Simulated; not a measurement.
# LaTeCl: one candidate of a structure search

Where does this trial cell of LaTeCl go when cell and atoms are let free?

Program: an electronic-structure code. Level of theory: DFT PBE, scalar-relativistic, plane waves, PAW. These are calculated values, not measurements.

## (1) The system as given

The structure is hexagonal, space group P-6m2 (No. 187). Conventional cell: a = 4.908 Å, b = 4.908 Å, c = 4.764 Å, α = 90.00°, β = 90.00°, γ = 120.00°. Around La (site symmetry -6m2) lie 6 Te at 3.70 Å and 6 Cl at 3.70 Å. Te (site symmetry -6m2) is surrounded by 3 Cl at 2.83 Å and 6 La at 3.70 Å. Cl (site symmetry -6m2) is surrounded by 3 Te at 2.83 Å and 6 La at 3.70 Å.

Structure file:

```cif
data_structure
_symmetry_space_group_name_H-M 'P-6m2'
_symmetry_Int_Tables_number 187
_cell_length_a 4.9083
_cell_length_b 4.9083
_cell_length_c 4.7636
_cell_angle_alpha 90.000
_cell_angle_beta 90.000
_cell_angle_gamma 120.000
_cell_volume 99.39
loop_
_atom_site_label
_atom_site_type_symbol
_atom_site_symmetry_multiplicity
_atom_site_Wyckoff_symbol
_atom_site_fract_x
_atom_site_fract_y
_atom_site_fract_z
_atom_site_occupancy
La1 La 1 a 0.00000 0.00000 0.00000 1
Te1 Te 1 d 0.33333 0.66667 0.50000 1
Cl1 Cl 1 f 0.66667 0.33333 0.50000 1
```

The cell is invented: species swapped into a database cell of DyCuSi (P-6m2, No. 187), with La on the Dy sites, Cl on the Si sites and Te on the Cu sites. Lengths come from tabulated atomic sizes and are only a guess.

## (2) A first look at the guess

Contents of input.yaml:

```yaml
crystal:
  lattice:
    - [4.90826402, 0.0, 0.0]
    - [-2.45413201, 4.25068133, 0.0]
    - [0.0, 0.0, 4.76359493]
  atoms:
    - { symbol: La, position: [0.0, 0.0, 0.0] }
    - { symbol: Te, position: [0.33333333, 0.66666667, 0.5] }
    - { symbol: Cl, position: [0.66666667, 0.33333333, 0.5] }
basis:
  ecutwfc: 420
kpoints:
  mp_grid: { grid: [6, 6, 4] }
hamiltonian:
  xc: pbe
scf:
  occupations: { method: gaussian, width: 0.1 }
  lower_state_search: "off"
output:
  forces: true
  stress: true
  eigenvalues: true
```

Launch:

```
$ dft run input.yaml --threads 1 --pin off --max-ram 2048MiB --backend cpu --events-out ev --progress --plain --runs-dir out
```

The log of the run, shortened:

```text
Warning: RAYON_NUM_THREADS=1 ignored (pool sized by the plan → 1); use --threads N
[...]
Pseudopotentials: kind: paw
Pseudopotential: La, paw, valence charge 11, recommended cutoff 420 eV (normal), La.paw
Pseudopotential: Te, paw, valence charge 16, recommended cutoff 420 eV (normal), Te.paw
Pseudopotential: Cl, paw, valence charge 7, recommended cutoff 420 eV (normal), Cl.paw
Functional definition: PBE
[...]
Crystal: 3 atoms, lattice volume = 99.385 Å³
Basis set: ecut = 420 eV, 1953 PW (Γ), exchange–correlation on 72×72×64 points (8 copies of the dense FFT grid, shifted against one another)
Bands: 21, of which v1, the nominal top of the filled ones, is band 17 counted from 1 (16 counted from 0)
Symmetry: 12 space group operations
[...]
E sigma→0 (E₀):  -14311.449955 eV
Entropy (-TS):   -0.011399 eV (-3.800 meV/atom)
Fermi energy:    8.935515 eV
[...]
--- Forces (eV/Å), atoms counted from 1 ---
  atom   1  La     0.00000000     0.00000000     0.00000000
  atom   2  Te    -0.00000000    -0.00000000     0.00000000
  atom   3  Cl     0.00000000     0.00000000     0.00000000
[...]
--- Stress (GPa, compression-positive) ---
        5.744074      -0.000000       0.000000
        0.000000       5.744074       0.000000
        0.000000       0.000000     -14.615708
  P = ⅓ Tr σ = -1.0425 GPa (-10.425 kbar)
--- Band table (eV; the first three rows and the last of 21) ---
  k-point 0: bands = ["-28.0164", "-28.0164", "-27.9875", "-27.9875", "-27.9744", "-25.3551", "-8.9893", "-8.9893", "-8.8926", "-7.6350", "-1.6427", "3.4043", "3.4043", "4.0470", "7.5034", "7.5034", "7.7462", "7.9603", "9.3635", "9.4549", "9.4549"]
[...]
```

Run time: 4 s. Hardware: 1 thread of Arm Neoverse V2, shared host; peak memory 0.34 GiB.

Read-out: pressure -1.0 GPa, largest force 0.00 eV/Å, gap on this mesh none (metal). The coarse relaxation is skipped.

[end of part 1 of 3]
